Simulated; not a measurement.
# Tl2CdSnTe4: a relaxation, part 2 of 3

Aim: relax the cell and atoms of Tl2CdSnTe4.

DFT PBEsol, scalar-relativistic, plane waves, PAW. Earlier steps stand in the parts before.

## (3) The relaxation

Input file input.yaml:

```yaml
crystal:
  lattice:
    - [-4.2125, 4.2125, 3.60855]
    - [4.2125, -4.2125, 3.60855]
    - [4.2125, 4.2125, -3.60855]
  atoms:
    - { symbol: Tl, position: [0.5, 0.0, 0.5] }
    - { symbol: Tl, position: [0.0, 0.5, 0.5] }
    - { symbol: Cd, position: [0.5, 0.5, 0.0] }
    - { symbol: Sn, position: [0.0, 0.0, 0.0] }
    - { symbol: Te, position: [0.42166, 0.42166, 0.36418] }
    - { symbol: Te, position: [0.57834, 0.94252, 0.0] }
    - { symbol: Te, position: [0.05748, 0.05748, 0.63582] }
    - { symbol: Te, position: [0.94252, 0.57834, 0.0] }
basis:
  ecutwfc: 420
kpoints:
  mp_grid: { grid: [8, 8, 8] }
hamiltonian:
  xc: pbesol
scf:
  occupations: { method: gaussian, width: 0.02 }
output:
  forces: true
  stress: true
  eigenvalues: true
relax:
  adjacent_minimum: "off"
  f_tol: 0.005
  max_steps: 80
  cell: { stress_tol: 0.05 }
```

Started as:

```console
$ dft run input.yaml --threads 4 --pin off --max-ram 9216MiB --backend cpu --events-out ev --progress --plain --runs-dir out
```

Output:

```text
Warning: RAYON_NUM_THREADS=4 ignored (pool sized by the plan → 4); use --threads N
Engine: dft, x86_64-unknown-linux-gnu
Pseudopotentials: kind: paw
Pseudopotential: Tl, paw, valence charge 13, recommended cutoff 420 eV (normal), Tl.paw
Pseudopotential: Cd, paw, valence charge 20, recommended cutoff 420 eV (normal), Cd.paw
Pseudopotential: Sn, paw, valence charge 14, recommended cutoff 420 eV (normal), Sn.paw
Pseudopotential: Te, paw, valence charge 16, recommended cutoff 420 eV (normal), Te.paw
Functional definition: PBEsol
  exchange = pbesol_x
  correlation = pbesol_c
Crystal: 8 atoms, lattice volume = 256.137 Å³
Basis set: ecut = 420 eV, 5005 PW (Γ), exchange–correlation on 96×96×96 points (8 copies of the dense FFT grid, shifted against one another)
Bands: 75, of which v1, the nominal top of the filled ones, is band 62 counted from 1 (61 counted from 0)
Symmetry: 8 space group operations
Space group: I-42m (ITA 121), of the structure as read, at distance tolerance 6.4e-5 Å
k-points: 59 of 512 (time reversal used)
Non-local potential: Tl, projectors of the file, l = 0: 2, l = 1: 2, l = 2: 2, l = 3: 1
Non-local potential: Cd, projectors of the file, l = 0: 3, l = 1: 2, l = 2: 2, l = 3: 1
Non-local potential: Sn, projectors of the file, l = 0: 2, l = 1: 2, l = 2: 2, l = 3: 2
Non-local potential: Te, projectors of the file, l = 0: 2, l = 1: 2, l = 2: 2, l = 3: 2
PAW form: soft (Blöchl's): semilocal exchange-correlation on the pseudo side does not see the compensation charge
PAW frozen core: Tl, regenerated for the run's functional, and the local potential with it (the file was generated under x = pbe(κ = 0.804, μ = 0.2195149727645171), c = pbe(β = 0.06672455060314922))
PAW frozen core: Cd, regenerated for the run's functional, and the local potential with it (the file was generated under x = pbe(κ = 0.804, μ = 0.2195149727645171), c = pbe(β = 0.06672455060314922))
PAW frozen core: Sn, regenerated for the run's functional, and the local potential with it (the file was generated under x = pbe(κ = 0.804, μ = 0.2195149727645171), c = pbe(β = 0.06672455060314922))
PAW frozen core: Te, regenerated for the run's functional, and the local potential with it (the file was generated under x = pbe(κ = 0.804, μ = 0.2195149727645171), c = pbe(β = 0.06672455060314922))
PAW one-centre angular grid: Tl, 590 points (default); XC on 64 Gauss nodes
PAW one-centre angular grid: Cd, 590 points (default); XC on 64 Gauss nodes
PAW one-centre angular grid: Sn, 590 points (default); XC on 64 Gauss nodes
PAW one-centre angular grid: Te, 590 points (default); XC on 64 Gauss nodes
Initial density: superposition of atomic densities (neutral atoms: chi_scale 0, normalization atom), corrected by the library's trained network
Initial wavefunctions: pseudopotential atomic-orbital guess
Functional: x = pbesol(κ = 0.804, μ = 0.12345679012345678), c = pbesol(β = 0.046)
SCF iter   1: F=—  HF=-64333.352389 eV  |F-HF|=—  |Δ(HF+E_count)|=         —  Δρ=3.00e-3  dr2=2.86e-2  ethr=1.77e-3  ⟨swp⟩=6.3  Hψ=16598  notcnv=0  defer=74
preconditioner: auto → Resta (q_TF=auto, 2.418 Å⁻¹)  ε∞=4.2  [insulator: Δε(μ)=0.093 eV  Ē_g=10.582 eV  σ=0.020 eV  W_gap=1.00  n_scr=70 (ndim 8)  ℏωp=18.8 eV  f_vac=0.000  D(μ)=0.00/eV (n_scr^D=0)  ε∞_Penn≈4.2]
SCF iter   2: F=—  HF=-64333.344020 eV  |F-HF|=—  |Δ(HF+E_count)|=   8.37e-3  Δρ=1.29e-3  dr2=5.56e-3  ethr=2.30e-5  ⟨swp⟩=2.5  Hψ=7798  notcnv=0  defer=387
SCF iter   3: F=—  HF=-64333.343280 eV  |F-HF|=—  |Δ(HF+E_count)|=   7.40e-4  Δρ=3.36e-4  dr2=3.32e-4  ethr=4.48e-6  ⟨swp⟩=2.5  Hψ=7167  notcnv=0  defer=387
SCF iter   4: F=—  HF=-64333.343341 eV  |F-HF|=—  |Δ(HF+E_count)|=   6.10e-5  Δρ=1.20e-4  dr2=4.65e-5  ethr=2.68e-7  ⟨swp⟩=2.0  Hψ=7444  notcnv=0  defer=387
SCF iter   5: F=—  HF=-64333.343253 eV  |F-HF|=—  |Δ(HF+E_count)|=   8.76e-5  Δρ=3.43e-5  dr2=3.32e-6  ethr=3.75e-8  ⟨swp⟩=2.0  Hψ=7637  notcnv=0  defer=387
SCF iter   6: F=—  HF=-64333.343255 eV  |F-HF|=—  |Δ(HF+E_count)|=   1.25e-6  Δρ=1.49e-5  dr2=4.40e-7  ethr=2.67e-9  ⟨swp⟩=2.0  Hψ=7696  notcnv=0  defer=387
SCF iter   7: F=-64333.343255 eV  HF=-64333.343255 eV  |F-HF|=3.14e-9  |Δ(HF+E_count)|=   3.20e-8  Δρ=3.38e-6  dr2=2.83e-8  ethr=8.06e-11  ⟨swp⟩=11.2  Hψ=21944  notcnv=0
SCF 1 converged in 7 iterations: F = -64333.343255 eV  dr2 = 2.83e-8
relax step   1: F+E_penalty+E_count = -64333.34325466 eV  Δ(F+E_penalty+E_count) = +0.000e0 eV  max|allowed force component| = 1.046e-1 eV/Å  Δτ_max = 0.0000 Å  P = -0.355 GPa  Ω = 256.137 Å³  (7 SCF iters, dr2 threshold 1.00e-7 eV, accepted)
Crystal: 8 atoms, lattice volume = 250.809 Å³
Basis set: ecut = 420 eV, 4891 PW (Γ), exchange–correlation on 96×96×96 points (8 copies of the dense FFT grid, shifted against one another)
Initial density: handed on by an earlier stage of this run
Initial wavefunctions: those handed on with the density
iter 1 solved again at ethr=4.93e-6 eV; its pass at ethr=3.10e-3 eV (dr2=6.11e-3 eV) is discarded
SCF iter   1: F=—  HF=-64333.366844 eV  |F-HF|=—  |Δ(HF+E_count)|=         —  Δρ=1.47e-3  dr2=6.36e-3  ethr=4.93e-6  ⟨swp⟩=3.5  Hψ=21525  notcnv=0
preconditioner: auto → Resta (q_TF=auto, 2.426 Å⁻¹)  ε∞=4.2  [insulator: Δε(μ)=0.144 eV  Ē_g=10.649 eV  σ=0.020 eV  W_gap=0.76  n_scr=70 (ndim 8)  ℏωp=19.0 eV  f_vac=0.000  D(μ)=0.37/eV (n_scr^D=0)  ε∞_Penn≈4.2]
SCF iter   2: F=—  HF=-64333.365390 eV  |F-HF|=—  |Δ(HF+E_count)|=   1.45e-3  Δρ=7.80e-4  dr2=1.90e-3  ethr=4.93e-6  ⟨swp⟩=1.6  Hψ=4490  notcnv=0
SCF iter   3: F=—  HF=-64333.364966 eV  |F-HF|=—  |Δ(HF+E_count)|=   4.24e-4  Δρ=1.10e-4  dr2=2.68e-5  ethr=1.53e-6  ⟨swp⟩=2.9  Hψ=7148  notcnv=0
SCF iter   4: F=—  HF=-64333.364853 eV  |F-HF|=—  |Δ(HF+E_count)|=   1.14e-4  Δρ=3.27e-5  dr2=3.80e-6  ethr=2.16e-8  ⟨swp⟩=2.0  Hψ=7846  notcnv=0
SCF iter   5: F=-64333.364852 eV  HF=-64333.364852 eV  |F-HF|=3.61e-7  |Δ(HF+E_count)|=   1.93e-7  Δρ=1.52e-5  dr2=5.31e-7  ethr=6.45e-10  ⟨swp⟩=8.3  Hψ=20949  notcnv=0
SCF 2 converged in 5 iterations: F = -64333.364852 eV  dr2 = 5.31e-7
relax step   2: F+E_penalty+E_count = -64333.36485213 eV  Δ(F+E_penalty+E_count) = -2.160e-2 eV  max|allowed force component| = 2.947e-2 eV/Å  Δτ_max = 0.0449 Å  P = -0.177 GPa  Ω = 250.809 Å³  energy of the carried Pulay correction = +1.091e-3 eV  (5 SCF iters, dr2 threshold 8.00e-7 eV, accepted)
Crystal: 8 atoms, lattice volume = 249.826 Å³
iter 1 solved again at ethr=1.84e-7 eV; its pass at ethr=3.10e-3 eV (dr2=2.28e-4 eV) is discarded
SCF iter   1: F=—  HF=-64333.365765 eV  |F-HF|=—  |Δ(HF+E_count)|=         —  Δρ=3.08e-4  dr2=2.06e-4  ethr=1.84e-7  ⟨swp⟩=3.0  Hψ=19093  notcnv=0
preconditioner: auto → Resta (q_TF=auto, 2.428 Å⁻¹)  ε∞=4.2  [insulator: Δε(μ)=0.137 eV  Ē_g=10.661 eV  σ=0.020 eV  W_gap=0.75  n_scr=70 (ndim 8)  ℏωp=19.1 eV  f_vac=0.000  D(μ)=0.36/eV (n_scr^D=0)  ε∞_Penn≈4.2]
SCF iter   2: F=—  HF=-64333.365725 eV  |F-HF|=—  |Δ(HF+E_count)|=   4.03e-5  Δρ=1.45e-4  dr2=4.91e-5  ethr=1.67e-7  ⟨swp⟩=2.9  Hψ=8437  notcnv=0
SCF iter   3: F=—  HF=-64333.365615 eV  |F-HF|=—  |Δ(HF+E_count)|=   1.10e-4  Δρ=3.22e-5  dr2=2.65e-6  ethr=3.96e-8  ⟨swp⟩=2.1  Hψ=7543  notcnv=0
SCF iter   4: F=—  HF=-64333.365615 eV  |F-HF|=—  |Δ(HF+E_count)|=   7.35e-8  Δρ=9.66e-6  dr2=2.09e-7  ethr=2.14e-9  ⟨swp⟩=2.0  Hψ=8025  notcnv=0
SCF iter   5: F=-64333.365615 eV  HF=-64333.365615 eV  |F-HF|=2.33e-9  |Δ(HF+E_count)|=   6.42e-9  Δρ=3.08e-6  dr2=2.42e-8  ethr=7.84e-11  ⟨swp⟩=7.3  Hψ=17688  notcnv=0
SCF 3 converged in 5 iterations: F = -64333.365615 eV  dr2 = 2.42e-8
relax step   3: F+E_penalty+E_count = -64333.36561482 eV  Δ(F+E_penalty+E_count) = -7.627e-4 eV  max|allowed force component| = 1.440e-2 eV/Å  Δτ_max = 0.0087 Å  P = +0.065 GPa  Ω = 249.826 Å³  energy of the carried Pulay correction = +1.296e-3 eV  (5 SCF iters, dr2 threshold 9.72e-8 eV, accepted)
Crystal: 8 atoms, lattice volume = 250.022 Å³
iter 1 solved again at ethr=3.53e-8 eV; its pass at ethr=3.10e-3 eV (dr2=4.38e-5 eV) is discarded
SCF iter   1: F=—  HF=-64333.365902 eV  |F-HF|=—  |Δ(HF+E_count)|=         —  Δρ=1.43e-4  dr2=4.63e-5  ethr=3.53e-8  ⟨swp⟩=3.0  Hψ=18372  notcnv=0
preconditioner: auto → Resta (q_TF=auto, 2.427 Å⁻¹)  ε∞=4.2  [insulator: Δε(μ)=0.136 eV  Ē_g=10.656 eV  σ=0.020 eV  W_gap=0.75  n_scr=70 (ndim 8)  ℏωp=19.1 eV  f_vac=0.000  D(μ)=0.36/eV (n_scr^D=0)  ε∞_Penn≈4.2]
SCF iter   2: F=—  HF=-64333.365904 eV  |F-HF|=—  |Δ(HF+E_count)|=   1.97e-6  Δρ=6.63e-5  dr2=1.08e-5  ethr=3.53e-8  ⟨swp⟩=2.0  Hψ=5697  notcnv=0
SCF iter   3: F=—  HF=-64333.365796 eV  |F-HF|=—  |Δ(HF+E_count)|=   1.08e-4  Δρ=1.39e-5  dr2=5.09e-7  ethr=8.68e-9  ⟨swp⟩=2.0  Hψ=7586  notcnv=0
SCF iter   4: F=—  HF=-64333.365796 eV  |F-HF|=—  |Δ(HF+E_count)|=   3.75e-8  Δρ=3.78e-6  dr2=3.03e-8  ethr=4.11e-10  ⟨swp⟩=2.0  Hψ=8001  notcnv=0
SCF iter   5: F=-64333.365796 eV  HF=-64333.365796 eV  |F-HF|=5.97e-10  |Δ(HF+E_count)|=   1.11e-9  Δρ=1.34e-6  dr2=4.00e-9  ethr=1.05e-11  ⟨swp⟩=5.9  Hψ=16243  notcnv=0
SCF 4 converged in 5 iterations: F = -64333.365796 eV  dr2 = 4.00e-9
relax step   4: F+E_penalty+E_count = -64333.36579551 eV  Δ(F+E_penalty+E_count) = -1.807e-4 eV  max|allowed force component| = 8.889e-4 eV/Å  Δτ_max = 0.0042 Å  P = +0.002 GPa  Ω = 250.022 Å³  energy of the carried Pulay correction = +1.255e-3 eV  (5 SCF iters, dr2 threshold 1.30e-8 eV, accepted)
Initial wavefunctions: pseudopotential atomic-orbital guess (no wavefunctions were taken with the density)
iter 1 solved again at ethr=1.41e-7 eV; its pass at ethr=3.10e-3 eV (dr2=1.74e-4 eV) is discarded
SCF iter   1: F=—  HF=-64333.364643 eV  |F-HF|=—  |Δ(HF+E_count)|=         —  Δρ=3.39e-5  dr2=4.81e-7  ethr=1.41e-7  ⟨swp⟩=4.1  Hψ=30042  notcnv=0
SCF iter   2: F=—  HF=-64333.364549 eV  |F-HF|=—  |Δ(HF+E_count)|=   9.42e-5  Δρ=1.66e-5  dr2=1.11e-7  ethr=3.88e-10  ⟨swp⟩=2.6  Hψ=8271  notcnv=0
SCF iter   3: F=—  HF=-64333.364549 eV  |F-HF|=—  |Δ(HF+E_count)|=   1.18e-7  Δρ=3.48e-6  dr2=7.26e-9  ethr=8.96e-11  ⟨swp⟩=3.0  Hψ=9384  notcnv=0
SCF iter   4: F=—  HF=-64333.364549 eV  |F-HF|=—  |Δ(HF+E_count)|=   4.51e-9  Δρ=5.46e-7  dr2=3.77e-10  ethr=5.85e-12  ⟨swp⟩=2.0  Hψ=8082  notcnv=0
SCF iter   5: F=-64333.364549 eV  HF=-64333.364549 eV  |F-HF|=0.00e0  |Δ(HF+E_count)|=  1.46e-11  Δρ=9.91e-8  dr2=2.31e-11  ethr=1.00e-12  ⟨swp⟩=5.3  Hψ=15616  notcnv=0
SCF 5 converged in 5 iterations: F = -64333.364549 eV  dr2 = 2.31e-11
relax step   5: F+E_penalty+E_count = -64333.36454900 eV  Δ(F+E_penalty+E_count) = +1.247e-3 eV  max|allowed force component| = 9.192e-4 eV/Å  Δτ_max = 0.0000 Å  P = +0.001 GPa  Ω = 250.022 Å³  stress off target by 3.69e-3 GPa  SCF on the basis re-selected at this cell (its energy is not comparable with the rows above)  (5 SCF iters)
basis re-selected at this cell: Δ(F+E_penalty+E_count) = +1.247e-3 eV, ΔP = -0.001 GPa vs the last step (what re-selecting the basis moved, of the pressure what is left beyond the Pulay correction that the steps carried, after the strain that the cell walked since its last selection, with what the two solves' SCF thresholds leave and, on support functions, any second-order correction that the steps lacked; it is no measure of the basis error at this ecutwfc). This SCF's stress stands 3.69e-3 GPa from its target on what of the cell is left free (relax.cell.stress_tol is 5.00e-2 GPa) and its largest allowed force component is 9.19e-4 eV/Å (relax.f_tol is 5.00e-3 eV/Å): within both
SCF converged after 5 iterations
Free energy (F): -64333.364549 eV
Harris-Foulkes:  -64333.364549 eV  (|F-HF|=0.00e0)
Internal energy: -64333.364478 eV  (E = F + TS)
E sigma→0 (E₀):  -64333.364513 eV
Entropy (-TS):   -0.000071 eV (-0.009 meV/atom)
Fermi energy:    9.071770 eV
--- Per-component energies (eV) ---
  E_band       = -1623.186570
  E_kinetic    = 2080.300701
  E_local      = -11806.406729  (includes V_loc(G=0)·N_el)
  E_nonlocal   = -585.127947
  E_hartree    = 6334.444711
  E_xc         = -1506.155144
  E_vxc        = -1019.238539  (∫ρ·V_xc dr)
  E_paw        = -46452.056910  (= ΣΔE_a)
  E_vpaw       = -2961.602736  (= ΣTr[D̂ρ^β])
  E_aug_tail   = -0.000697  (compensation charges beyond the density's cutoff)
  E_ewald      = -12400.565052
  E_core_change = 2.202590  (= ΣΔE_core)
  E_smearing   = -0.000071  (= −TS)
  E_closure    = -0.000000  (closes the sum)
  Σ components = -64333.364549   (vs F -64333.364549, Δ=0.00e0)
--- Forces (eV/Å), atoms counted from 1 ---
  atom   1  Tl     0.00000000     0.00000000     0.00000000
  atom   2  Tl    -0.00000000     0.00000000     0.00000000
  atom   3  Cd    -0.00000000     0.00000000     0.00000000
  atom   4  Sn     0.00000000    -0.00000000     0.00000000
  atom   5  Te    -0.00014267    -0.00014267     0.00091922
  atom   6  Te    -0.00014267     0.00014267    -0.00091922
  atom   7  Te     0.00014267     0.00014267     0.00091922
  atom   8  Te     0.00014267    -0.00014267    -0.00091922
  max |Σ_I F_I| component: 1.60e-17 eV/Å
--- Stress (GPa, compression-positive) ---
        0.000178       0.000000      -0.000000
        0.000000       0.000178      -0.000000
        0.000000      -0.000000       0.003695
  P = ⅓ Tr σ = 0.0014 GPa (0.014 kbar)
--- Band table (eV; the first three rows and the last of 59) ---
  k-point 0: bands = ["-93.3527", "-54.4564", "-54.4410", "-54.4410", "-27.5201", "-27.5201", "-27.5194", "-27.5187", "-27.4925", "-27.4918", "-27.4901", "-27.4901", "-27.4520", "-27.4509", "-27.4509", "-27.4509", "-27.3612", "-27.3612", "-27.3609", "-27.3603", "-27.3603", "-27.3601", "-27.3597", "-27.3597", "-12.8724", "-12.8724", "-12.8550", "-12.8402", "-12.8205", "-3.1994", "-2.3083", "-2.2341", "-2.2341", "-2.1711", "-1.9360", "-1.9157", "-1.9150", "-1.8636", "-1.8636", "-1.7797", "-1.4814", "-1.3666", "-1.3666", "0.4874", "0.6556", "0.7309", "0.7385", "0.7385", "2.0165", "3.6904", "4.4270", "4.6430", "4.8134", "4.8134", "5.5198", "5.5198", "5.6748", "5.8495", "7.6891", "7.6891", "8.3124", "8.3893", "10.4312", "11.7837", "12.2384", "12.2759", "12.2759", "13.3308", "13.3612", "13.3612", "13.8299", "13.8299", "14.6073", "14.6106", "14.6106"]
  k-point 1: bands = ["-93.3527", "-54.4564", "-54.4410", "-54.4410", "-27.5201", "-27.5201", "-27.5193", "-27.5187", "-27.4924", "-27.4918", "-27.4902", "-27.4901", "-27.4520", "-27.4510", "-27.4509", "-27.4508", "-27.3612", "-27.3611", "-27.3609", "-27.3603", "-27.3603", "-27.3602", "-27.3598", "-27.3597", "-12.8724", "-12.8724", "-12.8550", "-12.8402", "-12.8205", "-3.1584", "-2.3056", "-2.2393", "-2.2163", "-2.1711", "-1.9398", "-1.9171", "-1.9143", "-1.8640", "-1.8636", "-1.7806", "-1.5121", "-1.3932", "-1.3876", "0.4865", "0.6545", "0.7126", "0.7225", "0.7379", "2.0081", "3.5287", "4.2053", "4.7033", "4.9669", "4.9983", "5.4269", "5.6256", "5.9399", "6.0240", "7.4472", "7.9129", "8.3622", "8.4148", "10.2647", "11.4202", "11.9419", "12.3293", "12.4008", "12.9853", "13.0437", "13.4664", "13.7426", "13.7653", "14.4696", "14.6161", "14.8765"]
  k-point 2: bands = ["-93.3527", "-54.4564", "-54.4410", "-54.4410", "-27.5202", "-27.5201", "-27.5192", "-27.5187", "-27.4923", "-27.4918", "-27.4903", "-27.4901", "-27.4518", "-27.4511", "-27.4509", "-27.4508", "-27.3611", "-27.3611", "-27.3609", "-27.3604", "-27.3603", "-27.3603", "-27.3598", "-27.3597", "-12.8724", "-12.8724", "-12.8550", "-12.8402", "-12.8205", "-3.0437", "-2.3027", "-2.2590", "-2.1710", "-2.1669", "-1.9525", "-1.9202", "-1.9127", "-1.8650", "-1.8635", "-1.7824", "-1.6081", "-1.4448", "-1.4411", "0.4886", "0.6521", "0.6531", "0.7032", "0.7363", "2.0144", "3.2118", "3.9366", "4.8363", "5.0033", "5.1636", "5.6360", "6.0150", "6.3463", "6.6367", "7.1000", "8.1789", "8.2557", "8.4436", "10.0725", "10.8534", "11.3309", "12.0172", "12.2304", "12.5505", "12.7581", "13.1153", "13.8320", "13.8340", "14.4325", "14.5786", "15.1393"]
  k-point 58: bands = ["-93.3527", "-54.4564", "-54.4410", "-54.4410", "-27.5203", "-27.5201", "-27.5189", "-27.5189", "-27.4916", "-27.4916", "-27.4909", "-27.4905", "-27.4515", "-27.4515", "-27.4510", "-27.4507", "-27.3609", "-27.3609", "-27.3606", "-27.3606", "-27.3606", "-27.3600", "-27.3599", "-27.3599", "-12.8723", "-12.8723", "-12.8549", "-12.8402", "-12.8206", "-2.4589", "-2.1767", "-2.1767", "-2.1713", "-1.9795", "-1.9795", "-1.9481", "-1.9380", "-1.9084", "-1.8657", "-1.8657", "-1.8620", "-1.8105", "-1.7608", "0.5584", "0.5811", "0.5811", "0.6198", "0.6309", "1.8675", "2.0189", "3.4463", "5.5864", "5.9848", "6.6036", "6.6036", "6.7723", "6.9176", "6.9176", "8.0767", "8.0767", "8.3637", "9.1040", "9.4805", "9.7653", "11.3093", "11.3093", "11.3513", "11.3513", "11.5050", "12.1770", "12.1770", "12.4065", "13.6209", "14.3070", "14.3070"]
--- Relaxed structure (4 steps of the walk, 4 accepted, 1 SCFs on fresh bases) ---
  F+E_penalty+E_count = -64333.36454900 eV   max|allowed force component| = 9.192e-4 eV/Å   (the final SCF, on the basis selected at the relaxed cell)
  cell:  # Å, volume = 250.0221 Å³
    - [-4.1933758860849455, 4.1933758860849455, 3.55460129461529]
    - [4.1933758860849455, -4.1933758860849455, 3.55460129461529]
    - [4.1933758860849455, 4.1933758860849455, -3.55460129461529]
  atoms:
    - { symbol: Tl, position: [0.5, 1.2230827907484065e-19, 0.5] }
    - { symbol: Tl, position: [4.187785084891402e-20, 0.5, 0.5] }
    - { symbol: Cd, position: [0.5, 0.5, -1.608608564518554e-20] }
    - { symbol: Sn, position: [4.187785084891429e-20, 1.2230827907484171e-19, -1.6086085645185732e-20] }
    - { symbol: Te, position: [0.42827653720231784, 0.42827653720231784, 0.37002372064011124] }
    - { symbol: Te, position: [0.5717234627976823, 0.9417471834377936, 0.0] }
    - { symbol: Te, position: [0.058252816562206544, 0.058252816562206544, 0.6299762793598889] }
    - { symbol: Te, position: [0.9417471834377936, 0.5717234627976823, 0.0] }
```

Wall time 2.3 min (4 threads of Intel Xeon Platinum 8488C (Sapphire Rapids), shared host); peak memory 1.4 GiB.

Step by step:

```csv
step,energy from step 1 (eV/cell),largest force component (eV/Å),pressure (GPa),volume (Å³)
1,0.0000,0.1046,-0.36,256.14
2,-0.0216,0.0295,-0.18,250.81
3,-0.0224,0.0144,0.06,249.83
4,-0.0225,0.0009,0.00,250.02
5,-0.0213,0.0009,0.00,250.02
```

Step 1 is the start. Step 5 repeats the geometry before it on a plane-wave basis chosen anew for that cell, so its energy need not be comparable with the rows above.

Lengths and angles in the start's conventional setting:

|  | before | after | change |
| --- | --- | --- | --- |
| a (Å) | 8.425 | 8.387 | -0.5 % |
| b (Å) | 8.425 | 8.387 | -0.5 % |
| c (Å) | 7.217 | 7.109 | -1.5 % |
| volume (Å³/atom) | 32.02 | 31.25 | -2.4 % |
| shortest distance (Å) | 2.774 | 2.794 | +0.7 % |
| space group (0.01 Å) | I-42m | I-42m | same |

Forces and stress were held to the start's 8 operations: a distortion of lower symmetry was not tested.

(Continued in part 3 of 3.)
